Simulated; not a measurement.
# ScB2: response to strain

Aim: deform ScB2 (equal xy, yz and zx engineering shear strains of +2 %) and compute stress, forces and field gradients with LAPW, PAW and all-electron datasets made for the crystal.

Program: an electronic-structure code. Level of theory: DFT PBEsol, scalar-relativistic. These are calculated values, not measurements.

## Step 1: The starting structure

The structure is hexagonal, space group P6/mmm (No. 191). Conventional cell: a = 3.150 Å, b = 3.150 Å, c = 3.520 Å, α = 90.00°, β = 90.00°, γ = 120.00°. Sc (site symmetry 6/mmm) has 12 B at 2.53 Å in its first shell of neighbours. Around B (site symmetry -6m2) lie 3 B at 1.82 Å and 6 Sc at 2.53 Å.

Coordinates:

```xyz
3
Lattice="3.1500 0.0000 0.0000 -1.5750 2.7280 0.0000 0.0000 0.0000 3.5200" Properties=species:S:1:pos:R:3 pbc="T T T"
Sc    0.0000    0.0000    0.0000
B     0.0000    1.8187    1.7600
B     1.5750    0.9093    1.7600
```

Atoms are numbered in the order of the input: Sc1, B2, B3.

## Step 2: After the deformation

Space group P6/mmm before, P-1 after.

## Step 3: LAPW, all electrons

Input file input.yaml:

```yaml
crystal:
  lattice:
    - [3.1499999905, 0.0314999999, 0.0314999999]
    - [-1.5477201952, 2.7122300138, 0.0115298002]
    - [0.0352, 0.0352, 3.52]
  atoms:
    - { symbol: Sc, position: [0.0, 0.0, 0.0] }
    - { symbol: B, position: [0.3333333333, 0.6666666667, 0.5] }
    - { symbol: B, position: [0.6666666667, 0.3333333333, 0.5] }
kpoints:
  mp_grid: { grid: [12, 12, 9] }
  band_path:
    path:
      - [0.0, 0.0, 0.0]
      - [0.0, -0.5, 0.0]
      - [0.0, 0.0, 0.5]
      - [0.0, 0.0, 0.0]
      - [-0.5, 0.0, 0.0]
      - [-0.5, 0.5, -0.5]
      - [0.0, 0.0, 0.0]
      - [-0.5, 0.0, -0.5]
      - [-0.5, 0.5, 0.0]
    npoints: 5
scf:
  occupations: { method: fermi_dirac, width: 0.03 }
hamiltonian:
  xc: pbesol
  pseudopotentials: { kind: all_electron, lapw: { basis_error: 0.001 } }
output:
  forces: true
  stress: true
  eigenvalues: true
```

Started as:

```bash
dft run input.yaml --threads 1 --pin off --max-ram 4096MiB --backend cpu --events-out ev --progress --plain --runs-dir out
```

What it wrote, shortened:

```text
LAPW: plane waves up to 8.715 Å⁻¹, error target 1.0e-3 eV per atom; small_component_spin mean_spin; B in spheres of 0.901 Å, 5 of its electrons in bands, Dirac shells []; Sc in spheres of 1.264 Å, 17 of its electrons in bands, Dirac shells []
[...]
Pseudopotentials: kind: all_electron
Pseudopotential: Sc, LAPW, valence charge 17, Koelling and Harmon's equation, gaussian nucleus
Pseudopotential: B, LAPW, valence charge 5, Koelling and Harmon's equation, gaussian nucleus
Functional definition: PBEsol
[...]
Crystal: 3 atoms, lattice volume = 30.239 Å³
Basis set: ecut = 289.3467528592132 eV, 347 PW (Γ), exchange–correlation at level 2
Bands: 18, of which v1, the nominal top of the filled ones, is band 14 counted from 1 (13 counted from 0)
Symmetry: 2 space group operations
Space group: P-1 (ITA 2), of the structure as read, at distance tolerance 3.1e-5 Å
k-points: 650 of 1296
[...]
SCF iter   1: F=—  HF=-22120.929493 eV  |F-HF|=—  |Δ(HF+E_count)|=         —  Δρ=7.50e-2  dr2=3.38e0  ethr=1.25e-2  ⟨swp⟩=2.0  Hψ=76327  notcnv=0
[...]
the basis was enlarged: its passes take 54.4 KiB over the memory plan, 1 of 1 planned eigensolver slots
[...]
SCF iter   7: F=-22119.677143 eV  HF=-22119.677143 eV  |F-HF|=3.83e-8  |Δ(HF+E_count)|=   4.86e-6  Δρ=1.47e-5  dr2=8.62e-8  ethr=1.07e-8  ⟨swp⟩=3.0  Hψ=34062  notcnv=0
[...]
NSCF: frozen V_eff on 41 k-points
SCF converged after 7 iterations
Free energy (F): -22119.677143 eV
[...]
E sigma→0 (E₀):  -22119.676105 eV
Entropy (-TS):   -0.002075 eV (-0.692 meV/atom)
Fermi energy:    12.352869 eV
[...]
--- Forces (eV/Å), atoms counted from 1 ---
  atom   1  Sc     0.00000000     0.00000000     0.00000000
  atom   2  B      0.02107175     0.00417450    -0.00442480
  atom   3  B     -0.02107175    -0.00417450     0.00442480
[...]
--- Stress (GPa, compression-positive) ---
       -4.709017      -4.440111      -3.617796
       -4.440111      -4.723994      -3.612907
       -3.617796      -3.612907      -4.434808
  P = ⅓ Tr σ = -4.6226 GPa (-46.226 kbar)
--- Band table (eV; the first three rows and the last of 650) ---
  k-point 0: bands = ["-368.4591", "-368.4308", "-368.4293", "-158.8005", "-158.7899", "-35.6880", "-14.5105", "-14.2061", "-14.1893", "0.7856", "10.8008", "11.3817", "11.5477", "11.9051", "16.3772", "16.4309", "17.1740", "17.2923"]
[...]
```

It took 27 s on 1 thread of AMD EPYC 9R45 (Zen 5), shared host; peak memory 1.3 GiB.

Result: pressure -4.62 GPa; no gap; largest force 0.022 eV/Å.

## Step 4: Frozen-core PAW

Input file input.yaml:

```yaml
crystal:
  lattice:
    - [3.1499999905, 0.0314999999, 0.0314999999]
    - [-1.5477201952, 2.7122300138, 0.0115298002]
    - [0.0352, 0.0352, 3.52]
  atoms:
    - { symbol: Sc, position: [0.0, 0.0, 0.0] }
    - { symbol: B, position: [0.3333333333, 0.6666666667, 0.5] }
    - { symbol: B, position: [0.6666666667, 0.3333333333, 0.5] }
kpoints:
  mp_grid: { grid: [12, 12, 9] }
scf:
  occupations: { method: fermi_dirac, width: 0.03 }
hamiltonian:
  xc: pbesol
  pseudopotentials: { kind: paw }
output:
  forces: true
  stress: true
  eigenvalues: true
  efg: { contact_densities: true }
```

Started as:

```bash
dft run input.yaml --threads 1 --pin off --max-ram 4096MiB --backend cpu --events-out ev --progress --plain --runs-dir out
```

What it wrote, shortened:

```text
[...]
Pseudopotentials: kind: paw
Pseudopotential: Sc, paw, valence charge 11, recommended cutoff 420 eV (normal)
Pseudopotential: B, paw, valence charge 3, recommended cutoff 420 eV (normal)
[... 1 set-up line as earlier in the session ...]
[...]
Crystal: 3 atoms, lattice volume = 30.239 Å³
Basis set: ecut = 420 eV, 571 PW (Γ), exchange–correlation on 48×48×48 points (8 copies of the dense FFT grid, shifted against one another)
Bands: 13, of which v1, the nominal top of the filled ones, is band 9 counted from 1 (8 counted from 0)
[... 2 set-up lines as earlier in the session ...]
k-points: 650 of 1296
[...]
SCF iter   1: F=—  HF=-2419.361891 eV  |F-HF|=—  |Δ(HF+E_count)|=         —  Δρ=3.85e-3  dr2=3.85e-3  ethr=1.77e-3  ⟨swp⟩=4.2  Hψ=39372  notcnv=0
[...]
--- Stress (GPa, compression-positive) ---
       -4.677144      -4.440152      -3.615445
       -4.440152      -4.691826      -3.610555
       -3.615445      -3.610555      -4.472395
  P = ⅓ Tr σ = -4.6138 GPa (-46.138 kbar)
--- PAW observables at the nuclei: V_zz in 10²¹ V/m², potentials from the cell's mean, atoms counted from 1 ---
  atom   1  Sc V_zz =    +1.851672   η = 0.0629   by run symmetry: allowed
            electrostatic potential = -2372.466122 V   contact ρ = 48425.746789 e/Å³
  atom   2  B  V_zz =    +0.543363   η = 0.3018   by run symmetry: allowed
            electrostatic potential = -328.845491 V   contact ρ = 481.572244 e/Å³
  atom   3  B  V_zz =    +0.543363   η = 0.3018   by run symmetry: allowed
            electrostatic potential = -328.845491 V   contact ρ = 481.572244 e/Å³
--- Band table (eV; the first three rows and the last of 650) ---
  k-point 0: bands = ["-36.0871", "-14.9141", "-14.6078", "-14.5910", "0.3814", "10.3969", "10.9797", "11.1458", "11.5026", "15.9751", "16.0288", "16.7723", "16.8908"]
[...]
```

Run time: 4.6 s. Hardware: 1 thread of AMD EPYC 9R45 (Zen 5), shared host; peak memory 0.61 GiB.

Read from it: pressure -4.61 GPa; no gap; largest force 0.021 eV/Å; Vzz Sc1 1.85 (η = 0.06), B2 0.54 (η = 0.30) (10²¹ V/m²).

## Step 5: All-electron PAW on datasets made for the crystal

input.yaml, as its differences from that of step 4:

```diff
@@ -15,3 +15,3 @@
   xc: pbesol
-  pseudopotentials: { kind: paw }
+  pseudopotentials: { kind: all_electron, datasets: crystal }
 output:
```

Started as:

```bash
dft run input.yaml --threads 1 --pin off --max-ram 4096MiB --backend cpu --events-out ev --progress --plain --runs-dir out
```

What it wrote, shortened:

```text
[...]
[... 1 set-up line as earlier in the session ...]
Pseudopotential: Sc, paw, valence charge 11, recommended cutoff 320 eV (normal), Koelling and Harmon's equation, gaussian nucleus
Pseudopotential: B, paw, valence charge 3, recommended cutoff 320 eV (normal), Koelling and Harmon's equation, gaussian nucleus
[... 1 set-up line as earlier in the session ...]
[...]
Crystal: 3 atoms, lattice volume = 30.239 Å³
Basis set: ecut = 320 eV, 393 PW (Γ), exchange–correlation on 40×40×48 points (8 copies of the dense FFT grid, shifted against one another)
Bands: 13, of which v1, the nominal top of the filled ones, is band 9 counted from 1 (8 counted from 0)
[... 2 set-up lines as earlier in the session ...]
k-points: 650 of 1296
[...]
  atom   3  B     -0.02101235    -0.00417814     0.00442183
[...]
--- Stress (GPa, compression-positive) ---
       -4.707132      -4.440282      -3.617901
       -4.440282      -4.722045      -3.613018
       -3.617901      -3.613018      -4.434055
  P = ⅓ Tr σ = -4.6211 GPa (-46.211 kbar)
--- PAW observables at the nuclei: V_zz in 10²¹ V/m², potentials from the cell's mean, atoms counted from 1 ---
  atom   1  Sc V_zz =    +1.881540   η = 0.0557   by run symmetry: allowed
            electrostatic potential = -2371.031576 V   contact ρ = 48471.090934 e/Å³
  atom   2  B  V_zz =    +0.567959   η = 0.2882   by run symmetry: allowed
            electrostatic potential = -328.128565 V   contact ρ = 481.596285 e/Å³
  atom   3  B  V_zz =    +0.567959   η = 0.2882   by run symmetry: allowed
            electrostatic potential = -328.128565 V   contact ρ = 481.596285 e/Å³
--- Band table (eV; the first three rows and the last of 650) ---
  k-point 0: bands = ["-35.6882", "-14.5104", "-14.2064", "-14.1896", "0.7857", "10.8008", "11.3817", "11.5476", "11.9051", "16.3771", "16.4307"]
[...]
```

Run time: 22 s. Hardware: 1 thread of AMD EPYC 9R45 (Zen 5), shared host; peak memory 1.1 GiB.

Read from it: pressure -4.62 GPa; no gap; largest force 0.022 eV/Å; Vzz Sc1 1.88 (η = 0.06), B2 0.57 (η = 0.29) (10²¹ V/m²).

## Step 6: Side by side

Stress (GPa, compression positive):

```csv
method,xx,yy,zz,yz,xz,xy
LAPW,-4.71,-4.72,-4.43,-3.61,-3.62,-4.44
PAW,-4.68,-4.69,-4.47,-3.61,-3.62,-4.44
crystal datasets,-4.71,-4.72,-4.43,-3.61,-3.62,-4.44
```

Forces (eV/Å):

```csv
atom,LAPW x,LAPW y,LAPW z,PAW x,PAW y,PAW z,crystal datasets x,crystal datasets y,crystal datasets z
Sc1,0.000,0.000,0.000,0.000,0.000,0.000,0.000,0.000,0.000
B2,0.021,0.004,-0.004,0.020,0.004,-0.004,0.021,0.004,-0.004
B3,-0.021,-0.004,0.004,-0.020,-0.004,0.004,-0.021,-0.004,0.004
```

```
          method  pressure (GPa)  largest force (eV/Å)  Vzz Sc1 (10²¹ V/m²)  Vzz B2 (10²¹ V/m²)  SCF cycles, by the record's count
            LAPW           -4.62                 0.022                    –                   –                                  7
             PAW           -4.61                 0.021                 1.85                0.54                                  6
crystal datasets           -4.62                 0.022                 1.88                0.57                                 10
```

## Step 7: What came out

| quantity | value |
| --- | --- |
| pressure | LAPW -4.62, PAW -4.61, crystal datasets -4.62 GPa |
| largest shear or deviatoric stress (LAPW) | 4.44 GPa |

In words: The largest part of the stress beyond the pressure is 4.44 GPa in size, in the xy component; the atoms are carried along and not relaxed. No run of the undeformed cell stands beside it, so pressure and stress hold what the given cell had before the change, as far as its symmetry allows. PAW: stress within 0.04 GPa of LAPW, forces within 1 meV/Å. Crystal datasets: stress within 0.01 GPa of LAPW, forces within 1 meV/Å.
